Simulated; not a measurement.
# NiHO2: where the electrons are

For NiHO2 at its listed geometry, this session asks how the density differs from that of free atoms, which states sit where, how the functional moves the density and how charge passes between sublattices.

Program: an electronic-structure code. Level of theory: DFT PBE+U, scalar-relativistic, plane waves, PAW. These are calculated values, not measurements.

## (1) The starting structure

The structure is monoclinic, space group Cm (No. 8). Conventional cell: a = 5.352 Å, b = 2.853 Å, c = 4.549 Å, α = 90.00°, β = 104.45°, γ = 90.00°. Ni (site symmetry m) has 6 O at 1.91 to 2.13 Å as nearest neighbours. H (site symmetry m) has 1 O at 1.09 Å as nearest neighbours. Around O (site symmetry m) lie 1 H at 1.09 Å. O (site symmetry m) has 1 H at 1.38 Å and 2 Ni at 1.91 Å as nearest neighbours.

Structure file:

```
Ni H O
1.0
     0.00000   -2.85251    0.00000
    -2.67589    1.42625    0.00000
     1.13547    0.00000   -4.40482
Ni H O
1 1 2
Direct
  0.99776 0.99552 0.00246
  0.50821 0.01641 0.53184
  0.59870 0.19741 0.77444
  0.39533 0.79065 0.22451
```

The structure comes from the Materials Project (structure only).

## (2) Self-consistent density

input.yaml reads:

```yaml
crystal:
  lattice:
    - [0.0, -2.852506, 0.0]
    - [-2.675885, 1.426253, 0.0]
    - [1.135468, 0.0, -4.404821]
  atoms:
    - { symbol: Ni, position: [0.997762, 0.995524, 0.002457], spin: 2.0 }
    - { symbol: H, position: [0.508207, 0.016414, 0.531842] }
    - { symbol: O, position: [0.598704, 0.197408, 0.774438] }
    - { symbol: O, position: [0.395327, 0.790654, 0.224513] }
magnetization:
  spin_polarized: true
basis:
  ecutwfc: 500
  fft_grid_basis: typed
kpoints:
  mp_grid: { grid: [12, 12, 6] }
hamiltonian:
  xc: pbe
  hubbard: { sites: [{ species: Ni, l: d, u_eff: 6.2 }] }
  pseudopotentials: { kind: paw }
scf:
  occupations: { method: gaussian, width: 0.05 }
output:
  forces: true
  stress: true
  eigenvalues: true
  bader: true
  write_density: true
  volumetric_format: npy
  populations: true
  elf: true
```

The run is started by

```bash
> dft run input.yaml --threads 2 --pin off --max-ram 4096MiB --backend cpu --events-out ev --progress --plain --runs-dir out
```

Output, shortened:

```text
Warning: RAYON_NUM_THREADS=2 ignored (pool sized by the plan → 2); use --threads N
Ni: projections on atomic orbitals take those of the free atom [Ne] 3s2 3p6 3d8 4s2, of charge +0.00 (hamiltonian.pseudopotentials.projection_atoms); the dataset's partial waves leave at most 1.6e-6 of an orbital's norm unspanned inside its sphere
H: projections on atomic orbitals take those of the free atom 1s1, of charge +0.00 (hamiltonian.pseudopotentials.projection_atoms); the dataset's partial waves leave at most 1.2e-11 of an orbital's norm unspanned inside its sphere
[...]
  k-point 0 ↑: bands = ["-96.7138", "-57.1260", "-57.1073", "-56.9411", "-11.9602", "-9.3279", "-1.1129", "0.4710", "1.4867", "2.3701", "2.7949", "3.4465", "6.2152", "6.3292", "6.7079", "7.8042", "8.8894", "13.0639", "17.2785", "21.3172", "23.2191"]
[...]
Occupation matrices written to <dir>
--- Löwdin populations: 4 sites ---
  site symbol       q [e]    m [muB]
     0     Ni     16.7293     1.2379
     1      H      0.6390     0.0071
     2      O      6.7442    -0.0745
     3      O      6.7430    -0.1799
  spilling = 0.004661 (of n_electrons = 31.000000)
--- Bader charges: 4 sites ---
  site symbol  charge [e]  shift [e]    m [muB]
     0     Ni      1.3819     0.0099     1.2602
     1      H      0.6246     0.0034     0.0045
     2      O     -1.0513     0.0059    -0.0827
     3      O     -0.9551     0.0075    -0.1820
  estimated error of the sums over rays = 2.1e-4 e
```

Wall time 2.5 min (2 threads of Arm Neoverse N1, shared host); peak memory 0.72 GiB.

## (3) The fields of the base run

The maps below are laid out on this run's own conventional cell (a, b, c = 5.352, 2.853, 4.549 Å).

Density in a lattice plane of the grid's cell (edges 5.35 and 4.55 Å, at 0.000 of the third edge), which holds Ni and H and O.

Ten even steps from ' ' (0.01 e/Å³) to '@' (59.44 e/Å³):
```
==::                                        ..==
                                                
                            ....                
                            ....                
                                                
                                                
                                                
                                                
                                                
                                                
                                                
                  ....                          
                  ....                          
                                                
++==..                                      ..--
@@**::                                      ::**
```
Columns run along the first of these edges and rows up along the second, over one cell in 24 and 16 even steps from the bottom left corner. Atoms in the plane (fractional): Ni at (1.00, 0.00), H at (0.51, 0.53), O at (0.60, 0.77), O at (0.40, 0.22).

ELF in the same plane.

Values, 10 rows by 12 columns:
```
0.44 0.28 0.11 0.04 0.05 0.12 0.54 0.76 0.79 0.58 0.08 0.31
0.18 0.10 0.06 0.02 0.05 0.42 0.79 0.40 0.72 0.81 0.12 0.21
0.07 0.05 0.03 0.01 0.07 0.52 0.79 0.64 0.79 0.64 0.10 0.08
0.02 0.02 0.01 0.01 0.06 0.47 0.88 0.84 0.55 0.20 0.03 0.02
0.01 0.01 0.01 0.02 0.09 0.40 0.78 0.49 0.10 0.01 0.01 0.01
0.02 0.02 0.03 0.24 0.59 0.74 0.67 0.32 0.05 0.01 0.01 0.02
0.08 0.09 0.12 0.66 0.81 0.71 0.83 0.54 0.07 0.01 0.03 0.05
0.20 0.20 0.14 0.83 0.68 0.42 0.78 0.37 0.04 0.02 0.06 0.11
0.46 0.29 0.09 0.65 0.80 0.74 0.49 0.11 0.04 0.04 0.13 0.30
0.73 0.44 0.16 0.19 0.37 0.22 0.09 0.21 0.30 0.13 0.16 0.45
```
Columns run along the first of these edges and rows up along the second, over one cell in 12 and 10 even steps from the bottom left corner. Atoms in the plane (fractional): Ni at (1.00, 0.00), H at (0.51, 0.53), O at (0.60, 0.77), O at (0.40, 0.22).

Both are smooth fields of the valence electrons: close to the nuclei they are not physical.

Spin density (up less down) in a lattice plane of the grid's cell (edges 5.35 and 4.55 Å, at 0.000 of the third edge), which holds Ni and H and O.

Values in e/Å³, 10 rows by 12 columns:
```
 0.50  0.03  0.00 -0.01  0.00  0.00 -0.01 -0.05  0.02 -0.01  0.17  0.91
 0.00  0.00  0.00  0.00  0.00  0.00 -0.07 -0.16  0.06 -0.01  0.02  0.01
 0.00  0.00  0.00  0.00  0.00  0.00  0.01 -0.08 -0.06 -0.01  0.00  0.00
 0.00  0.00  0.00  0.00  0.00  0.01  0.01 -0.02 -0.01  0.00  0.00  0.00
 0.00  0.00  0.00  0.00  0.00  0.00  0.02  0.01  0.00  0.00  0.00  0.00
 0.00  0.00  0.00  0.00 -0.02 -0.03  0.01  0.01  0.00  0.00  0.00  0.00
 0.00  0.00  0.00 -0.02 -0.14 -0.14  0.01  0.01  0.00  0.00  0.00  0.00
 0.01  0.02  0.02 -0.02  0.03 -0.30 -0.08  0.00  0.00  0.00  0.00  0.01
 0.64  1.02  0.14 -0.01  0.00 -0.10 -0.02  0.00  0.00 -0.01  0.00  0.04
 5.04  1.04  0.04  0.00  0.00  0.00  0.00  0.00  0.00  0.00  0.07  1.39
```
Columns run along the first of these edges and rows up along the second, over one cell in 12 and 10 even steps from the bottom left corner. Atoms in the plane (fractional): Ni at (1.00, 0.00), H at (0.51, 0.53), O at (0.60, 0.77), O at (0.40, 0.22).

Outside the cores ELF peaks at 0.90 at H; 0.88 in the shell around O, 0.6 Å from O; 0.87 on the O–Ni line, 0.6 Å from O.

The reference for the deformation density is the superposition of neutral spherical atoms (taken from a run stopped after its first cycle, not shown).

Deformation density: the crystal less neutral atoms. These are valence pseudo-densities (PAW): inside the atomic spheres they are not the true ones.

Deformation density in a lattice plane of the grid's cell (edges 2.85 and 4.55 Å, at 0.016 of the third edge), which holds Ni and H.

Values in e/Å³, 12 rows by 8 columns:
```
 0.39 -0.79 -0.09  0.03  0.03  0.03 -0.05 -0.77
 0.02 -0.03  0.04  0.14  0.09  0.13  0.06 -0.03
-0.04 -0.02  0.06  0.09  0.06  0.09  0.06 -0.01
-0.03 -0.03  0.00  0.10  0.28  0.13  0.01 -0.02
-0.03 -0.03 -0.04  0.06  0.29  0.09 -0.04 -0.04
-0.03 -0.04 -0.06 -0.07 -0.03 -0.07 -0.06 -0.04
-0.03 -0.03 -0.03  0.01  0.07  0.02 -0.03 -0.03
-0.03 -0.02  0.01  0.08  0.15  0.09  0.02 -0.02
-0.03 -0.02  0.05  0.08  0.07  0.08  0.06 -0.01
 0.09 -0.02  0.02  0.09  0.05  0.09  0.03 -0.03
 0.49 -0.53 -0.04  0.01  0.01  0.01 -0.05 -0.56
 0.11  0.05  0.05 -0.03 -0.02 -0.03  0.02  0.08
```
Columns run along the first of these edges and rows up along the second, over one cell in 8 and 12 even steps from the bottom left corner. Atoms in the plane (fractional): Ni at (1.00, 0.00), H at (0.51, 0.53).

> Where does charge go when the atoms form this crystal?

H–O (1.09 Å): Δρ is +0.46 e/Å³ at the midpoint, with a peak of 0.5 e/Å³ 0.4 Å from H: charge gathers in the bond, as in covalent bonding. Ni–O (1.91 Å): Δρ is +0.04 e/Å³ at the midpoint. Ni–O (2.12 Å): Δρ is −0.03 e/Å³ at the midpoint, so little bond charge builds up halfway. In all about 0.22 e an atom is rearranged against the free atoms. Bader charges: Ni +1.38, H +0.62 and O −1.05 to −0.95 e.

## (4) Densities by energy window

The windows are set from the levels of the base run, in eV from its Fermi level.

input.yaml reads:

```yaml
crystal:
  lattice:
    - [0.0, -2.852506, 0.0]
    - [-2.675885, 1.426253, 0.0]
    - [1.135468, 0.0, -4.404821]
  atoms:
    - { symbol: Ni, position: [0.997762, 0.995524, 0.002457], spin: 1.2 }
    - { symbol: H, position: [0.508207, 0.016414, 0.531842] }
    - { symbol: O, position: [0.598704, 0.197408, 0.774438], spin: -0.04 }
    - { symbol: O, position: [0.395327, 0.790654, 0.224513], spin: -0.12 }
magnetization:
  spin_polarized: true
basis:
  ecutwfc: 500
  fft_grid_basis: typed
kpoints:
  mp_grid: { grid: [12, 12, 6] }
hamiltonian:
  xc: pbe
  hubbard: { sites: [{ species: Ni, l: d, u_eff: 6.2 }] }
  pseudopotentials: { kind: paw }
scf:
  occupations: { method: gaussian, width: 0.05 }
  n_extra_bands: 8
output:
  forces: true
  stress: false
  eigenvalues: true
  bader: false
  write_density: false
  volumetric_format: npy
  populations: true
  band_densities:
    - { e_range: [-0.25, 0.25] }
    - { e_range: [-1.2, 0.0] }
    - { e_range: [0.0, 1.2] }
    - { e_range: [-8.83, -5.87] }
    - { e_range: [-5.87, -2.94] }
    - { e_range: [2.34, 3.44] }
    - { e_range: [-8.84, 1.22] }
  dos:
    e_range: [-30, 8]
    de: 0.02
    method: { smearing: { sigma: 0.03, scheme: gaussian } }
    projected: { site_lists: { H: [H], Ni: [Ni], O: [O] } }
checkpoint:
  read: start.run
  write: ck
  compress: false
  write_wavefunctions: false
  write_every: 100000
```

The run is started by

```bash
> dft run input.yaml --threads 2 --pin off --max-ram 4096MiB --backend cpu --events-out ev --progress --plain --runs-dir out
```

Output:

```text
Warning: checkpoint.read: spin seed differs: saved a5efe1cd52e0…, current 51ce32d38bf7…; the loaded state replaces the seed-built initial guess (but the starting_ns of a DFT+U solve that opens without the state's occupation matrices), so the run may converge into the producing seed's basin, or, where the symmetry group that follows from this deck's starting moments and starting_ns does not hold the saved magnetisation, lose that magnetisation at its first build. Where atoms have moved since the state was saved, this difference can also decide whether moments are moved with them. A self-consistent run of this deck without the state starts from its starting moments and, under a DFT+U term, its starting_ns
Warning: RAYON_NUM_THREADS=2 ignored (pool sized by the plan → 2); use --threads N
Ni: projections on atomic orbitals take those of the free atom [Ne] 3s2 3p6 3d8 4s2, of charge +0.00 (hamiltonian.pseudopotentials.projection_atoms); the dataset's partial waves leave at most 1.6e-6 of an orbital's norm unspanned inside its sphere
H: projections on atomic orbitals take those of the free atom 1s1, of charge +0.00 (hamiltonian.pseudopotentials.projection_atoms); the dataset's partial waves leave at most 1.2e-11 of an orbital's norm unspanned inside its sphere
O: projections on atomic orbitals take those of the free atom [He] 2s2 2p4, of charge +0.00 (hamiltonian.pseudopotentials.projection_atoms); the dataset's partial waves leave at most 1.9e-8 of an orbital's norm unspanned inside its sphere
scf.n_extra_bands = 8 over 16 filled bands (N_el = 31.0): the run solves 24 bands
Engine: dft, aarch64-unknown-linux-gnu
Pseudopotentials: kind: paw
Pseudopotential: Ni, paw, valence charge 18, recommended cutoff 420 eV (normal), Ni.paw
Pseudopotential: H, paw, valence charge 1, recommended cutoff 420 eV (normal), H.paw
Pseudopotential: O, paw, valence charge 6, recommended cutoff 420 eV (normal), O.paw
Functional definition: PBE
  parameter kappa = 0.804
  parameter beta = 0.06672455060314922
  exchange = pbe_x(kappa = kappa, mu = beta*pi^2/3)
  correlation = pbe_c(beta = beta)
Crystal: 4 atoms, lattice volume = 33.622 Å³
Basis set: ecut = 500 eV, 859 PW (Γ), exchange–correlation on 48×48×72 points (8 copies of the dense FFT grid, shifted against one another)
Bands: 24, of which v1, the nominal top of the filled ones, is band 16 counted from 1 (15 counted from 0)
Symmetry: 2 space group operations
Space group: Cm (ITA 8), of the structure as read, at distance tolerance 3.2e-5 Å
Magnetic group: BNS 8.32 (UNI 39), of the structure as read, at distance tolerance 3.2e-5 Å
k-points: 242 of 864 (time reversal used)
Non-local potential: Ni, projectors of the file, l = 0: 3, l = 1: 2, l = 2: 3, l = 3: 1
Non-local potential: H, projectors of the file, l = 0: 2, l = 1: 1
Non-local potential: O, projectors of the file, l = 0: 2, l = 1: 2, l = 2: 1
PAW form: soft (Blöchl's): semilocal exchange-correlation on the pseudo side does not see the compensation charge
PAW one-centre angular grid: Ni, 590 points (default); XC on 64 Gauss nodes
PAW one-centre angular grid: H, 110 points (default); XC on 64 Gauss nodes
PAW one-centre angular grid: O, 110 points (default); XC on 64 Gauss nodes
Initial density: read from a saved state, or passed on in memory by an earlier SCF of this step, an earlier step, the calling program or the single point that the run made first
Starting moments: Σ|m| = 1.36 μB on 3 of 4 sites; this step starts from the density that it was given
Initial wavefunctions: pseudopotential atomic-orbital guess
Functional: x = pbe(κ = 0.804, μ = 0.2195149727645171), c = pbe(β = 0.06672455060314922)
iter 1 solved again at ethr=5.91e-8 eV; its pass at ethr=3.10e-3 eV (dr2=1.83e-5 eV) is discarded
SCF iter   1: F=—  HF=-6986.648708 eV  |F-HF|=—  |Δ(HF+E_count)|=         —  Δρ=4.03e-6 (↑2.82e-6 ↓4.03e-6)  dr2=1.10e-8  dr2_m=8.21e-10  M=1.000 μB ∫|m|=1.584 μB  β_m=0.30  ethr=5.91e-8  ⟨swp⟩=3.0  Hψ=83780  notcnv=0
preconditioner: auto → Kerker (q_TF=auto, 2.692 Å⁻¹)  [metal: Δε(μ)=0.003 eV  Ē_g=18.364 eV  σ=0.050 eV  W_gap=0.04  n_scr=10 (ndim 8)  ℏωp=30.7 eV  f_vac=0.128  D(μ)=0.38/eV (n_scr^D=0)]
spin=Collinear: Kerker preconditioning applied to the charge; magnetization (m = ρ↑ − ρ↓) channel mixes plain (no charge-response kernel on spin).
SCF iter   2: F=-6986.648708 eV  HF=-6986.648708 eV  |F-HF|=1.73e-9  |Δ(HF+E_count)|=   3.12e-9  Δρ=2.79e-6 (↑1.05e-6 ↓2.79e-6)  dr2=3.04e-9  dr2_m=6.20e-10  M=1.000 μB ∫|m|=1.584 μB  ethr=3.55e-11  ⟨swp⟩=6.3  Hψ=46960  notcnv=0
SCF 1 converged in 2 iterations: F = -6986.648708 eV  dr2 = 3.04e-9
SCF converged after 2 iterations
Magnetization: 1.0000 μB (16.0000 up, 15.0000 down)
Absolute magnetization: 1.5866 μB (∫|ρ↑−ρ↓|, with the PAW one-centre terms)
Spin contamination: 0.1962 ħ² per cell (⟨S²⟩ above its minimum at these occupations)
Per-site moments (μB) at R_I (Å): [(1.2004796184063213, 0.7860765357407111), (0.002732910709145315, 0.44913482380312103), (-0.03538800161429381, 0.44913482380312103), (-0.11670026901798335, 0.5682450774608206)]
Free energy (F): -6986.648708 eV
Harris-Foulkes:  -6986.648708 eV  (|F-HF|=1.73e-9)
Internal energy: -6986.648236 eV  (E = F + TS)
E sigma→0 (E₀):  -6986.648472 eV
Entropy (-TS):   -0.000472 eV (-0.118 meV/atom)
Fermi energy:    7.697743 eV
--- Per-component energies (eV) ---
  E_band       = -504.528881
  E_kinetic    = 637.175768
  E_local      = -5637.348663  (includes V_loc(G=0)·N_el)
  E_nonlocal   = 732.473899
  E_hartree    = 2339.231041
  E_xc         = -238.868423
  E_vxc        = -306.005560  (∫ρ·V_xc dr)
  E_hubbard    = 1.809273  (on-site DFT+U / exact-exchange correction)
  E_vhub       = -21.752095  (the Hubbard potential's part of the band-sum identity)
  E_paw        = -1941.776150  (= ΣΔE_a)
  E_vpaw       = -587.538203  (= ΣTr[D̂ρ^β])
  E_aug_tail   = 0.001978  (compensation charges beyond the density's cutoff)
  E_ewald      = -2879.346960
  E_smearing   = -0.000472  (= −TS)
  E_closure    = -0.000000  (closes the sum)
  Σ components = -6986.648708   (vs F -6986.648708, Δ=0.00e0)
--- Forces (eV/Å), atoms counted from 1 ---
  atom   1  Ni    -0.04646661     0.00000000     0.04824695
  atom   2  H     -0.03486778     0.00000000    -0.13372858
  atom   3  O      0.00837907     0.00000000     0.33200015
  atom   4  O      0.07293990     0.00000000    -0.24658343
  max |Σ_I F_I| component: 6.49e-5 eV/Å
--- Band table (eV; the first three rows and the last of 484) ---
  k-point 0 ↑: bands = ["-96.7138", "-57.1260", "-57.1074", "-56.9412", "-11.9602", "-9.3279", "-1.1129", "0.4709", "1.4867", "2.3701", "2.7948", "3.4464", "6.2152", "6.3293", "6.7079", "7.8042", "8.8894", "13.0639", "17.2785", "21.3172", "23.2191", "24.2403", "27.0752", "27.7308"]
  k-point 1 ↑: bands = ["-96.7139", "-57.1260", "-57.1074", "-56.9412", "-11.8528", "-9.5434", "-0.7397", "0.4670", "1.4741", "2.3698", "2.7924", "3.3172", "6.2850", "6.3288", "6.4049", "7.7656", "8.8325", "13.5156", "16.8806", "20.9479", "23.6883", "24.5151", "26.7283", "28.0349"]
  k-point 2 ↑: bands = ["-96.7139", "-57.1260", "-57.1074", "-56.9412", "-11.5688", "-10.0268", "0.1643", "0.4744", "1.4493", "2.3608", "2.7879", "2.8473", "5.7450", "6.4334", "6.4980", "7.6718", "8.7089", "14.4567", "16.2457", "20.0643", "23.8570", "26.0985", "26.2573", "28.8788"]
  k-point 241 ↓: bands = ["-95.0948", "-55.6977", "-55.6286", "-55.1456", "-10.8432", "-9.7228", "0.5021", "1.9599", "2.8387", "3.1717", "3.9207", "4.0494", "4.5388", "5.3909", "5.8271", "10.4510", "10.8976", "17.8040", "19.1991", "20.5097", "20.7010", "22.6007", "23.1694", "26.2671"]
Occupation matrices written to <dir>
--- Löwdin populations: 4 sites ---
  site symbol       q [e]    m [muB]
     0     Ni     16.7293     1.2379
     1      H      0.6390     0.0071
     2      O      6.7442    -0.0745
     3      O      6.7430    -0.1799
  spilling = 0.004661 (of n_electrons = 31.000000)
--- Band densities, each state counted as filled ---
  window                                       electrons  max residual (eV)  cut levels
  e_range: [-0.25, 0.25]             0.186343 + 0.000000             4.4e-4           0
  e_range: [-1.2, 0]                 0.978009 + 0.167824             7.7e-6           0
  e_range: [0, 1.2]                  1.001157 + 0.000000             4.9e-4           0
  e_range: [-8.83, -5.87]            2.964120 + 1.429398             4.3e-6           0
  e_range: [-5.87, -2.94]            4.015046 + 4.665509             4.7e-6           0
  e_range: [2.34, 3.44]              0.000000 + 2.000000             4.9e-4           0
  e_range: [-8.84, 1.22]            11.000000 + 9.000000             4.9e-4           0
```

Run time: 40 s. Hardware: 2 threads of Arm Neoverse N1, shared host; peak memory 0.76 GiB.

| window (eV from the Fermi level) | what it holds | electrons a cell | main Löwdin character |
| --- | --- | --- | --- |
| −8.8 to +1.2 eV | a separate group of bands | 20.00 | O 2p (55 %) and Ni 3d (40 %) |
| −8.8 to −5.9 eV | the lower third of the occupied valence band | 4.39 | Ni 3d (50 %) and O 2p (45 %) |
| −5.9 to −2.9 eV | the middle third of the occupied valence band | 8.68 | Ni 3d (55 %) and O 2p (40 %) |
| −1.2 to 0.0 eV | the filled states just under the Fermi level | 1.15 | O 2p (85 %) and Ni 3d (15 %) |
| −0.25 to +0.25 eV | the states at the Fermi level | 0.19 | O 2p (75 %) and Ni 3d (25 %) |
| 0.0 to +1.2 eV | the empty states just over the Fermi level | 1.00 | O 2p (75 %) and Ni 3d (25 %) |
| +2.3 to +3.4 eV | a separate group of bands | 2.00 | Ni 3d (75 %) and O 2p (25 %) |

Density of the states at the Fermi level, scaled to one electron a cell, in a lattice plane of the grid's cell (edges 2.85 and 4.55 Å, at 0.016 of the third edge), which holds Ni and H.

Ten even steps from '0' (0.00 1/Å³) to '9' (1.14 1/Å³):
```
5531000000000135
1110000000000011
0000000010000000
0000000122100000
0000000122100000
0000000011000000
0000000000000000
0000000000000000
0000000000000000
0000000000000000
0000000000000000
0000000000000000
0000000000000000
0000000111000000
0000001122100000
0000000121000000
0000000010000000
1110000000000012
6631000000000035
9840000000000037
```
Columns run along the first of these edges and rows up along the second, over one cell in 16 and 20 even steps from the bottom left corner. Atoms in the plane (fractional): Ni at (1.00, 0.00), H at (0.51, 0.53).

Löwdin projections on the PAW files' atomic orbitals give O 2p (75 %) and Ni 3d (25 %). In space (atomic cells sized by Bader volumes) the density divides as O about 70 %, Ni about 30 % and H little. It nearly vanishes midway along Ni–O contacts. Its net spin polarisation is +100 % (up less down). The states are tightly held on the atoms.

(Continued in part 2 of 3.)
